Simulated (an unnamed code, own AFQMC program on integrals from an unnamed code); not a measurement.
# BGeH₂ (doublet): quantum Monte Carlo beside coupled cluster at distance Ge1–B2 = 1.885 Å, cc-pVDZ

Aim: compute BGeH₂ (doublet) with auxiliary-field quantum Monte Carlo on the same integrals as coupled cluster, and set the energies side by side.

The runs use the unnamed code, Gaussian basis, and an in-house AFQMC program on its integrals; all values are calculated; cc-pVDZ, frozen cores.

To be run: PBE (unrestricted); r2SCAN (unrestricted); PBE0 (unrestricted); B3LYP (unrestricted); wB97M-V (unrestricted); B2PLYP (unrestricted); CCSD(T) on UHF; CCSDT(Q) on UHF; Phaseless AFQMC, CISD trial on UHF; Phaseless AFQMC, single-determinant trial on UHF; Free-projection AFQMC, CISD trial on UHF; CCSD(T) on ROHF; CCSDT(Q) on ROHF; Phaseless AFQMC, single-determinant trial on ROHF; Free-projection AFQMC, CISD trial on ROHF.

2 further runs of the same task are left out: 2 that didn't finish.

## 1. The geometry

The geometry derives from a PBE0/def2-TZVP stationary point (not a proven minimum). One bond is set to the value named and the two fragments are kept rigid. No spin-orbit coupling is included. The filled d shell of Ge may be among the frozen orbitals whatever the setting's name suggests; the logs give the count.

4 atoms, charge 0, spin multiplicity 2.

Atoms are counted from 1 here; the program's logs count them from 0.

Bond lengths: Ge1–B2 1.885 Å, Ge1–H3 1.520 Å, Ge1–H4 1.520 Å. Angles: B2–Ge1–H3 120.2°, B2–Ge1–H4 120.2°, H3–Ge1–H4 119.5°.

## 2. PBE (unrestricted)

in.yaml

```yaml
crystal:
  periodic: [false, false, false]
  atoms:
    - {symbol: Ge, position_ang: [0.000000, 0.000000, -0.220401]}
    - {symbol: B, position_ang: [0.000000, 0.000000, 1.664781]}
    - {symbol: H, position_ang: [0.000000, 1.313392, -0.986177]}
    - {symbol: H, position_ang: [0.000000, -1.313392, -0.986177]}
basis:
  gaussian: {orbitals: cc-pVDZ}
magnetization: {spin_polarized: true, initial_magnetization: 1}
hamiltonian: {xc: {name: PBE}}
output: {orbitals: {seedname: orbitals}}
```

On the command line:

```
> dft run in.yaml --threads 1 --pin off --events-out ev --progress --plain --max-ram 1382MiB
```

Standard output:

```text
Functional definition: PBE
  name "PBE"
  cite "Perdew, Burke & Ernzerhof, Phys. Rev. Lett. 77, 3865 (1996) doi:10.1103/PhysRevLett.77.3865"
  parent pbe
  parameter kappa = 0.804
  parameter beta = 0.06672455060314922
  exchange = pbe_x(kappa = kappa, mu = beta*pi^2/3)
  correlation = pbe_c(beta = beta)
645 factors; their error is unknown
mean field evaluation 1: about -57209.4693 eV, gradient 1.2e1 eV
mean field evaluation 2: about -57202.0330 eV, gradient 2.8e1 eV
mean field evaluation 4: about -57211.0336 eV, gradient 3.1e0 eV
mean field evaluation 8: about -57211.1367 eV, gradient 1.5e-1 eV
mean field evaluation 16: about -57211.1217 eV, gradient 8.6e-5 eV
mean field evaluation 32: about -57209.9925 eV, gradient 5.9e0 eV
mean field evaluation 64: about -57210.8223 eV, gradient 7.1e-1 eV
mean field evaluation 96: about -57210.6380 eV, gradient 4.3e0 eV
mean field evaluation 128: about -57210.3085 eV, gradient 1.4e0 eV
mean field -57211.12172318 eV, -2102.4699442357 hartree, gradient 2.7e-6 eV, S^2 0.775976; 16 other end points of the search recorded, 0 dependent functions left out
reference -57211.12175336 eV, -2102.4699453447 hartree; 20, 19 occupied and 31, 32 virtual orbitals, 645 factors
Total energy: -57211.12175336 eV, -2102.4699453447 hartree
```

Run time: 11 s. Hardware: 1 thread of Arm Neoverse V2, shared host.

From the report: ⟨S²⟩ of the determinant 0.776 (pure doublet: 0.75).

## 3. r2SCAN (unrestricted)

Edit in.yaml of step 2 so:

```diff
@@ -10,3 +10,2 @@
 magnetization: {spin_polarized: true, initial_magnetization: 1}
-hamiltonian: {xc: {name: PBE}}
-output: {orbitals: {seedname: orbitals}}
+hamiltonian: {xc: {name: r2SCAN}}
```

Same command.

Standard output (excerpt; [...] marks lines left out):

```text
Functional definition: r2SCAN
  name "r2SCAN"
  cite "Furness, Kaplan, Ning, Perdew & Sun, J. Phys. Chem. Lett. 11, 8208 (2020) doi:10.1021/acs.jpclett.0c02405"
  cite "Furness, Kaplan, Ning, Perdew & Sun, J. Phys. Chem. Lett. 11, 9248 (2020) doi:10.1021/acs.jpclett.0c03077"
  parent r2scan
[...]
645 factors; their error is unknown
[...]
mean field -57220.22872737 eV, -2102.8046204666 hartree, gradient 9.9e-7 eV, S^2 0.859644; 21 other end points of the search recorded, 0 dependent functions left out
reference -57220.22873728 eV, -2102.8046208309 hartree; 20, 19 occupied and 31, 32 virtual orbitals, 645 factors
Total energy: -57220.22873728 eV, -2102.8046208309 hartree
```

It took 47 s on 1 thread of Arm Neoverse V2, shared host.

From the report: ⟨S²⟩ of the determinant 0.860 (pure doublet: 0.75).

## 4. PBE0 (unrestricted)

Edit in.yaml of step 3 so:

```diff
@@ -10,2 +10,3 @@
 magnetization: {spin_polarized: true, initial_magnetization: 1}
-hamiltonian: {xc: {name: r2SCAN}}
+hamiltonian: {xc: {name: PBE0}}
+output: {orbitals: {seedname: orbitals}}
```

Same command.

Standard output (excerpt; [...] marks lines left out):

```text
Functional definition: PBE0
  name "PBE0"
  cite "Adamo & Barone, J. Chem. Phys. 110, 6158 (1999) doi:10.1063/1.478522"
  cite "Perdew, Burke & Ernzerhof, Phys. Rev. Lett. 77, 3865 (1996) doi:10.1103/PhysRevLett.77.3865"
  parent pbe
[...]
546 factors; integrals over basis functions are off by at most 1.0e-3 eV
[...]
mean field -57212.77077384 eV, -2102.5305457299 hartree, gradient 4.4e-6 eV, S^2 0.808598; 7 other end points of the search recorded, 0 dependent functions left out
reference -57212.77079658 eV, -2102.5305465655 hartree; 20, 19 occupied and 31, 32 virtual orbitals, 546 factors
Total energy: -57212.77079658 eV, -2102.5305465655 hartree
```

Run time: 9.5 s. Hardware: 1 thread of Arm Neoverse V2, shared host.

From the report: ⟨S²⟩ of the determinant 0.809 (pure doublet: 0.75).

## 5. B3LYP (unrestricted)

Edit in.yaml of step 4 so:

```diff
@@ -10,3 +10,2 @@
 magnetization: {spin_polarized: true, initial_magnetization: 1}
-hamiltonian: {xc: {name: PBE0}}
-output: {orbitals: {seedname: orbitals}}
+hamiltonian: {xc: {name: B3LYP}}
```

Launched as before.

Standard output (excerpt; [...] marks lines left out):

```text
Functional definition: B3LYP
  name "B3LYP"
  cite "Stephens, Devlin, Chabalowski & Frisch, J. Phys. Chem. 98, 11623 (1994) doi:10.1021/j100096a001"
  cite "Becke, Phys. Rev. A 38, 3098 (1988) doi:10.1103/PhysRevA.38.3098"
  cite "Lee, Yang & Parr, Phys. Rev. B 37, 785 (1988) doi:10.1103/PhysRevB.37.785"
  cite "Vosko, Wilk & Nusair, Can. J. Phys. 58, 1200 (1980) doi:10.1139/p80-159"
[...]
546 factors; integrals over basis functions are off by at most 1.0e-3 eV
[...]
mean field -57222.32620715 eV, -2102.8817014269 hartree, gradient 3.7e-6 eV, S^2 0.778127; 8 other end points of the search recorded, 0 dependent functions left out
reference -57222.32641268 eV, -2102.8817089801 hartree; 20, 19 occupied and 31, 32 virtual orbitals, 546 factors
Total energy: -57222.32641268 eV, -2102.8817089801 hartree
```

Run time: 9 s. Hardware: 1 thread of Arm Neoverse V2, shared host.

From the report: ⟨S²⟩ of the determinant 0.778 (pure doublet: 0.75).

## 6. wB97M-V (unrestricted)

Edit in.yaml of step 5 so:

```diff
@@ -10,2 +10,3 @@
 magnetization: {spin_polarized: true, initial_magnetization: 1}
-hamiltonian: {xc: {name: B3LYP}}
+hamiltonian: {xc: {name: wB97M-V}}
+output: {orbitals: {seedname: orbitals}}
```

Launched as before.

Standard output (excerpt; [...] marks lines left out):

```text
Functional definition: wB97M-V
  name "wB97M-V"
  cite "Mardirossian & Head-Gordon, J. Chem. Phys. 144, 214110 (2016) doi:10.1063/1.4952647"
  cite "Becke, J. Chem. Phys. 107, 8554 (1997) doi:10.1063/1.475007"
  cite "Vydrov & Van Voorhis, J. Chem. Phys. 133, 244103 (2010) doi:10.1063/1.3521275"
  # Of w^i u^j: cxij and so on, Table III.
[...]
  gx(w, u) = 1 - cx + cx01*u + cx10*w
  gss(w, u) = css00 + css04*u^4 + css10*w + css20*w^2 + css43*w^4*u^3
  gos(w, u) = cos00 + cos10*w + (cos20 + cos21*u)*w^2 + (cos60 + cos61*u)*w^6
[...]
      + integral(e_c_pw_mod_opposite_spin*gos(b97_w_opposite, b97_u_opposite)) + vv10(b, c)
546 factors; integrals over basis functions are off by at most 1.0e-3 eV
168 factors; integrals over basis functions are off by at most 8.0e-6 eV
[...]
mean field -57217.13864724 eV, -2102.6910621165 hartree, gradient 7.8e-6 eV, S^2 0.797920; 5 other end points of the search recorded, 0 dependent functions left out
reference -57217.13868052 eV, -2102.6910633396 hartree; 20, 19 occupied and 31, 32 virtual orbitals, 546 factors
Total energy: -57217.13868052 eV, -2102.6910633396 hartree
```

Run time: 26 s. Hardware: 1 thread of Arm Neoverse V2, shared host.

From the report: ⟨S²⟩ of the determinant 0.798 (pure doublet: 0.75).

## 7. B2PLYP (unrestricted)

Edit in.yaml of step 6 so:

```diff
@@ -10,3 +10,3 @@
 magnetization: {spin_polarized: true, initial_magnetization: 1}
-hamiltonian: {xc: {name: wB97M-V}}
-output: {orbitals: {seedname: orbitals}}
+hamiltonian: {xc: {name: B2PLYP}}
+correlation: {electrons: outside_noble_gas}
```

The command is unchanged.

Standard output (excerpt; [...] marks lines left out):

```text
Functional definition: B2PLYP
  name "B2PLYP"
  cite "Grimme, J. Chem. Phys. 124, 034108 (2006) doi:10.1063/1.2148954"
  cite "Becke, Phys. Rev. A 38, 3098 (1988) doi:10.1103/PhysRevA.38.3098"
  cite "Lee, Yang & Parr, Phys. Rev. B 37, 785 (1988) doi:10.1103/PhysRevB.37.785"
[...]
546 factors; integrals over basis functions are off by at most 1.0e-3 eV
[...]
mean field -57207.22286445 eV, -2102.3266638203 hartree, gradient 1.4e-6 eV, S^2 0.881245; 8 other end points of the search recorded, 0 dependent functions left out
15 core orbitals not correlated: weight in the atoms' cores, before any rotation towards them, 0.999 or more for the frozen orbitals, at most 0.001 for the correlated occupied ones
reference -57207.22299580 eV, -2102.3266686471 hartree; 5, 4 occupied and 31, 32 virtual orbitals, 546 factors
second order -4.92575921 eV of doubles, -0.00000000 eV of singles
Total energy: -57208.55295079 eV, -2102.3755435915 hartree
```

Run time: 11 s. Hardware: 1 thread of Arm Neoverse V2, shared host.

From the report: ⟨S²⟩ of the determinant 0.881 (pure doublet: 0.75).

## 8. CCSD(T) on UHF

Edit in.yaml of step 7 so:

```diff
@@ -10,3 +10,2 @@
 magnetization: {spin_polarized: true, initial_magnetization: 1}
-hamiltonian: {xc: {name: B2PLYP}}
-correlation: {electrons: outside_noble_gas}
+correlation: {method: ccsd_t, electrons: outside_noble_gas, hamiltonian_folder: ham}
```

Same command.

Standard output (excerpt; [...] marks lines left out):

```text
Functional definition: HF
  name "HF"
  cite "Fock, Z. Phys. 61, 126 (1930) doi:10.1007/BF01340294"
  parent pbe
[...]
546 factors; integrals over basis functions are off by at most 1.0e-3 eV
[...]
mean field -57171.61093166 eV, -2101.0179494288 hartree, gradient 2.7e-6 eV, S^2 1.227629; 24 other end points of the search recorded, 0 dependent functions left out
determinant -57171.61093166 eV, -2101.0179494288 hartree, with singles and doubles -57176.17177715 eV, -2101.1855574091 hartree
determinant -57171.52878829 eV, -2101.0149307158 hartree, with singles and doubles -57175.88813156 eV, -2101.1751336261 hartree
determinant -57171.41495359 eV, -2101.0107473677 hartree, with singles and doubles -57175.46490162 eV, -2101.1595802124 hartree
determinant -57171.11610627 eV, -2100.9997649313 hartree, with singles and doubles -57175.96680813 eV, -2101.1780249364 hartree
[...]
determinant -57168.72971887 eV, -2100.9120668117 hartree, with singles and doubles -57173.53796603 eV, -2101.0887666356 hartree
determinant -57171.61093166 eV, -2101.0179494288 hartree, with singles and doubles -57176.18854711 eV, -2101.1861736938 hartree
determinant -57171.52878829 eV, -2101.0149307158 hartree, with singles and doubles -57175.95262874 eV, -2101.1775038536 hartree
determinant -57171.11610627 eV, -2100.9997649313 hartree, with singles and doubles -57175.96738615 eV, -2101.1780461783 hartree
15 core orbitals not correlated: weight in the atoms' cores, before any rotation towards them, 0.999 or more for the frozen orbitals, at most 0.001 for the correlated occupied ones
reference -57171.61093166 eV, -2101.0179494288 hartree; 5, 4 occupied and 31, 32 virtual orbitals, 546 factors
second order -3.41340992 eV of doubles, -0.00000000 eV of singles
cycle   1  -4.57761463 eV  change    8.3e-7 eV  update   1.4e-6
perturbative correction -0.18959361 eV, -0.0069674367 hartree
Total energy: -57176.37813990 eV, -2101.1931411001 hartree
```

Run time: 25 s. Hardware: 1 thread of Arm Neoverse V2, shared host.

From the report: ⟨S²⟩ of the determinant 1.228 (pure doublet: 0.75); correlation -4.7672 eV; T1 0.071; largest double amplitude 0.17.

This run also writes the integrals to the folder ham.

## 9. CCSDT(Q) on UHF

Edit in.yaml of step 8 so:

```diff
@@ -10,2 +10,2 @@
 magnetization: {spin_polarized: true, initial_magnetization: 1}
-correlation: {method: ccsd_t, electrons: outside_noble_gas, hamiltonian_folder: ham}
+correlation: {method: ccsdt_q, electrons: outside_noble_gas}
```

Launched as before.

Standard output (excerpt; [...] marks lines left out):

```text
Functional definition: HF
  name "HF"
  cite "Fock, Z. Phys. 61, 126 (1930) doi:10.1007/BF01340294"
  parent pbe
[...]
987 factors; integrals over basis functions are off by at most 2.6e-7 eV
[...]
mean field -57171.61104671 eV, -2101.0179536567 hartree, gradient 2.9e-6 eV, S^2 1.227630; 24 other end points of the search recorded, 0 dependent functions left out
determinant -57171.61104671 eV, -2101.0179536567 hartree, with singles and doubles -57176.17189438 eV, -2101.1855617170 hartree
determinant -57171.52889539 eV, -2101.0149346515 hartree, with singles and doubles -57175.88824258 eV, -2101.1751377059 hartree
determinant -57171.41506792 eV, -2101.0107515692 hartree, with singles and doubles -57175.46502023 eV, -2101.1595845713 hartree
determinant -57171.11620955 eV, -2100.9997687267 hartree, with singles and doubles -57175.96691697 eV, -2101.1780289364 hartree
[...]
determinant -57171.61104671 eV, -2101.0179536567 hartree, with singles and doubles -57176.18866364 eV, -2101.1861779762 hartree
determinant -57171.52889539 eV, -2101.0149346515 hartree, with singles and doubles -57175.95273807 eV, -2101.1775078714 hartree
determinant -57171.11620955 eV, -2100.9997687267 hartree, with singles and doubles -57175.96749507 eV, -2101.1780501810 hartree
15 core orbitals not correlated: weight in the atoms' cores, before any rotation towards them, 0.999 or more for the frozen orbitals, at most 0.001 for the correlated occupied ones
reference -57171.61104671 eV, -2101.0179536567 hartree; 5, 4 occupied and 31, 32 virtual orbitals, 987 factors
second order -3.41343423 eV of doubles, -0.00000000 eV of singles
cycle   1  -4.03700138 eV  change   -6.2e-1 eV  update   9.0e-2
[...]
cycle  25  -4.83432182 eV  change   -3.4e-7 eV  update   2.1e-7
perturbative correction -0.01467293 eV, -0.0005392204 hartree
Total energy: -57176.46004146 eV, -2101.1961509272 hartree
```

It took 46 s on 1 thread of Arm Neoverse V2, shared host.

From the report: ⟨S²⟩ of the determinant 1.228 (pure doublet: 0.75); correlation -4.8490 eV; T1 0.083; largest double amplitude 0.20.

## 10. Phaseless AFQMC, CISD trial on UHF

It reads the integrals that the CCSD(T) run on this determinant wrote.

On the command line:

```
> afqmc ham --method phaseless --trial cisd --walkers 60 --populations 1 --least-time 40 --time-step 0.005 --steps-per-block 50 --equilibration-blocks 28 --max-blocks 300 --target-error 0.00036 --factor-cut 1e-05 --start spin_pure --seed 1910 --release-times 0.24,0.51,0.99,1.62,2.4 --release-step 0.03 --release-every 4 --taylor-order 6
```

Standard output:

```text
orbitals 36  electrons 5 4  factors 288 of 546
reference energy -2101.01794943 Eh
CCSD correlation -0.16822400 Eh in 16 cycles, weight of the determinant in the CISD state 0.7865
energy of the start -2101.167266 Eh
 block  time / (1/Eh)  mean weight  energy / Eh
     1     0.250  1.0010  -2101.173681
     2     0.500  1.0007  -2101.178840
     3     0.750  1.0026  -2101.183632
     4     1.000  1.0002  -2101.185774
     5     1.250  0.9991  -2101.189049
     6     1.500  1.0002  -2101.189424
     7     1.750  0.9996  -2101.188578
     8     2.000  0.9998  -2101.192582
     9     2.250  1.0008  -2101.192502
    10     2.500  0.9998  -2101.191149
    17     4.250  1.0008  -2101.195460
    25     6.250  0.9991  -2101.192918
    33     8.250  1.0000  -2101.198004
    41    10.250  0.9977  -2101.199682
    49    12.250  1.0010  -2101.196517
    57    14.250  0.9992  -2101.197269
    65    16.250  0.9985  -2101.193065
    73    18.250  0.9991  -2101.195129
    81    20.250  1.0018  -2101.198820
    89    22.250  0.9998  -2101.193711
    97    24.250  1.0001  -2101.203660
   105    26.250  1.0007  -2101.198495
   113    28.250  1.0011  -2101.197076
   121    30.250  1.0006  -2101.190989
   129    32.250  1.0007  -2101.194543
   137    34.250  0.9993  -2101.204168
   145    36.250  1.0017  -2101.198954
   153    38.250  0.9991  -2101.191302
   161    40.250  1.0013  -2101.194138
   169    42.250  0.9999  -2101.192080
   177    44.250  0.9999  -2101.193412
   185    46.250  1.0003  -2101.189622
   193    48.250  0.9995  -2101.188167
   201    50.250  1.0012  -2101.200697
   209    52.250  1.0006  -2101.194183
   217    54.250  0.9994  -2101.200773
   225    56.250  1.0004  -2101.189259
   233    58.250  1.0002  -2101.193950
   241    60.250  1.0003  -2101.194333
   249    62.250  0.9987  -2101.195231
   257    64.250  0.9995  -2101.199347
   265    66.250  0.9997  -2101.195467
   273    68.250  0.9999  -2101.187270
   281    70.250  1.0008  -2101.200728
   289    72.250  0.9937  -2101.198250
   297    74.250  1.0007  -2101.194928
   305    76.250  0.9992  -2101.196378
   313    78.250  0.9995  -2101.193875
   321    80.250  0.9992  -2101.198399
blocks merged  error / Eh  count
     1  0.000219  300
     2  0.000279  150
     4  0.000333  75
     8  0.000367  37
    16  0.000356  18
    32  0.000350  9
released: time / (1/Eh)  energy / Eh  error  mean overlap
  0.24  -2101.195288  0.000526  1.0106
  0.51  -2101.195466  0.000624  1.0113
  0.99  -2101.195256  0.000601  1.0193
  1.62  -2101.195994  0.000587  1.0077
  2.40  -2101.196308  0.000747  0.9981
energy -2101.195655 +/- 0.000367 Eh
```

Energy -57176.4466 ± 0.0100 eV. Caveats: constraint bias not in the error.

## 11. Phaseless AFQMC, single-determinant trial on UHF

It reads the integrals that the CCSD(T) run on this determinant wrote.

On the command line:

```
> afqmc ham --method phaseless --trial hf --walkers 120 --populations 1 --least-time 40 --time-step 0.005 --steps-per-block 20 --equilibration-blocks 112 --max-blocks 600 --target-error 0.00108 --factor-cut 1e-05 --start spin_pure --seed 8062 --taylor-order 6
```

Standard output:

```text
orbitals 36  electrons 5 4  factors 288 of 546
reference energy -2101.01794943 Eh
CCSD correlation -0.16822400 Eh in 16 cycles, weight of the determinant in the CISD state 0.7865
energy of the start -2101.026006 Eh
 block  time / (1/Eh)  mean weight  energy / Eh
     1     0.100  1.0013  -2101.050277
     2     0.200  1.0009  -2101.072241
     3     0.300  1.0019  -2101.090551
     4     0.400  0.9998  -2101.105172
     5     0.500  1.0001  -2101.115631
     6     0.600  1.0010  -2101.129824
     7     0.700  1.0004  -2101.135066
     8     0.800  1.0001  -2101.146925
     9     0.900  0.9994  -2101.145556
    10     1.000  1.0009  -2101.151084
    18     1.800  0.9989  -2101.166784
    35     3.500  1.0011  -2101.227342
    52     5.200  1.0007  -2101.197904
    69     6.900  0.9988  -2101.205481
    86     8.600  0.9981  -2101.187079
   103    10.300  0.9995  -2101.185159
   120    12.000  0.9987  -2101.178691
   137    13.700  0.9976  -2101.192108
   154    15.400  0.9999  -2101.185852
   171    17.100  1.0006  -2101.188853
   188    18.800  1.0006  -2101.177946
   205    20.500  1.0004  -2101.195091
   222    22.200  1.0005  -2101.182307
   239    23.900  0.9990  -2101.191698
   256    25.600  1.0002  -2101.187813
   273    27.300  1.0000  -2101.205497
   290    29.000  1.0013  -2101.178963
   307    30.700  1.0001  -2101.175075
   324    32.400  0.9992  -2101.213651
   341    34.100  1.0000  -2101.205994
   358    35.800  1.0006  -2101.180441
   375    37.500  1.0011  -2101.183019
   392    39.200  1.0020  -2101.198248
   409    40.900  1.0003  -2101.189592
   426    42.600  0.9991  -2101.190787
   443    44.300  1.0010  -2101.199580
   460    46.000  0.9996  -2101.189864
   477    47.700  0.9994  -2101.184079
   494    49.400  0.9992  -2101.196172
   511    51.100  1.0002  -2101.180872
   528    52.800  1.0005  -2101.178172
   545    54.500  0.9990  -2101.164803
   562    56.200  1.0004  -2101.189971
   579    57.900  1.0007  -2101.194234
   596    59.600  0.9967  -2101.185764
   613    61.300  0.9996  -2101.191430
   630    63.000  1.0005  -2101.189528
   647    64.700  0.9993  -2101.199671
   664    66.400  0.9994  -2101.208165
   681    68.100  1.0003  -2101.186825
blocks merged  error / Eh  count
     1  0.000470  580
     2  0.000622  290
     4  0.000829  145
     8  0.001020  72
    16  0.001066  36
    32  0.000964  18
    64  0.001179  9
energy -2101.192236 +/- 0.001066 Eh
```

Energy -57176.3535 ± 0.0290 eV. Caveats: constraint bias not in the error.

## 12. Free-projection AFQMC, CISD trial on UHF

It reads the integrals that the CCSD(T) run on this determinant wrote.

On the command line:

```
> afqmc ham --method free --trial cisd --walkers 60 --time-step 0.03 --max-blocks 80 --target-error 0.00036 --factor-cut 1e-05 --seed 6971 --times 0,0.3,0.6,1.2,1.8,2.4,3.6,4.8,6 --taylor-order 8
```

Standard output:

```text
orbitals 36  electrons 5 4  factors 288 of 546
reference energy -2101.01794943 Eh
CCSD correlation -0.16822400 Eh in 16 cycles, weight of the determinant in the CISD state 0.7865
repeat  energy at the last time / Eh  error
    10  -2101.194783  0.003090
    20  -2101.194740  0.001918
    30  -2101.194897  0.001501
    40  -2101.195954  0.001352
    50  -2101.196498  0.001198
    60  -2101.196565  0.001090
    70  -2101.196771  0.000998
    80  -2101.196924  0.000979
time / (1/Eh)  energy / Eh  error  mean overlap
  0.00  -2101.186199  0.000167  1.2704
  0.30  -2101.189463  0.000204  1.2805
  0.60  -2101.191654  0.000238  1.2842
  1.20  -2101.193325  0.000321  1.2999
  1.80  -2101.194272  0.000346  1.3100
  2.40  -2101.194970  0.000373  1.2977
  3.60  -2101.195850  0.000507  1.2987
  4.80  -2101.196940  0.000704  1.2626
  6.00  -2101.196924  0.000979  1.2847
energy -2101.196924 +/- 0.000979 Eh
```

Energy -57176.4811 ± 0.0266 eV. Caveats: remainder of the start not in the error; start is not spin pure; error above the target.

[end of part 1 of 2]
